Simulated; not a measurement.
# The series with 79 electrons, Au to Fl³⁵⁺

The task here is to estimate one member of a computed series from the others.

The numbers are computed with a radial shooting solver on a logarithmic mesh, Libxc functionals (Dirac Kohn-Sham, LDA (Slater exchange, Perdew-Wang correlation), spin-unpolarised, spherical densities, finite nucleus), except any that are marked as measured or tabulated.

## Starting point

* electrons: 79
* ions: Au, Po⁵⁺, Ac¹⁰⁺, Pu¹⁵⁺, Es²⁰⁺, Rf²⁵⁺, Mt³⁰⁺, Fl³⁵⁺
* configuration: [Xe] 4f14 5d10 6s1

Outer shells as boxes (Hund's rule):

[Xe] 4f14 5d10 6s1
```
[Xe] core
4f [↑↓][↑↓][↑↓][↑↓][↑↓][↑↓][↑↓]
5d [↑↓][↑↓][↑↓][↑↓][↑↓]
6s [↑ ]
```

Set-up of the first run:

Input:

```text
Z 79
configuration [Xe] 4f14 5d10 6s1
relativity Dirac
functional lda,pw
spin unpolarised
j_filling average
nucleus finite rms 5.4371 fm
c 137.035999084
```

Among the steps run: Au; Po⁵⁺; Ac¹⁰⁺; Pu¹⁵⁺; Es²⁰⁺; Rf²⁵⁺; Mt³⁰⁺; Fl³⁵⁺.

One table of the session follows, with a row left open; its other results are not shown here.

```
  ion  E (hartree)  ε(5p1/2) (eV)  ε(5p3/2) (eV)  ε(5d3/2) (eV)  ε(5d5/2) (eV)
   Au  -19033.2538        -72.249        -55.576         -8.086         -6.548
 Po⁵⁺  -22223.1495        -181.23        -153.68        -89.421        -85.807
Ac¹⁰⁺  -25736.4218        -335.95        -292.24        -210.68        -204.09
Pu¹⁵⁺  -29593.9404        -530.64        -464.20        -365.24        -354.61
Es²⁰⁺            ?              ?              ?              ?              ?
Rf²⁵⁺  -38465.7716        -1041.8        -902.14        -767.97        -745.12
Mt³⁰⁺  -43561.7225        -1363.2        -1167.2        -1015.1        -983.62
Fl³⁵⁺  -49174.1812        -1734.2        -1463.0        -1292.7        -1250.4
```

Q: Estimate the row for Es²⁰⁺ from the others.

The run gave: E (hartree): -33825.8588; ε(5p1/2) (eV): -765.30; ε(5p3/2) (eV): -667.72; ε(5d3/2) (eV): -551.25; ε(5d5/2) (eV): -535.27. In the column «E (hartree)» it lies between Rf²⁵⁺ (-38465.7716) and Pu¹⁵⁺ (-29593.9404).

In words: From Au to Fl³⁵⁺ the 6s1/2 level deepens by a factor 166 and shrinks by a factor 3.87. The order of these tabulated levels, which need not hold every outer shell, does not change along the series. The configuration is held, so it need not be the ground state of every ion.

Time and hardware: 8 timed runs behind this needed 0.2 to 0.23 s of wall time each (median 0.22 s), on one thread (processor not recorded).
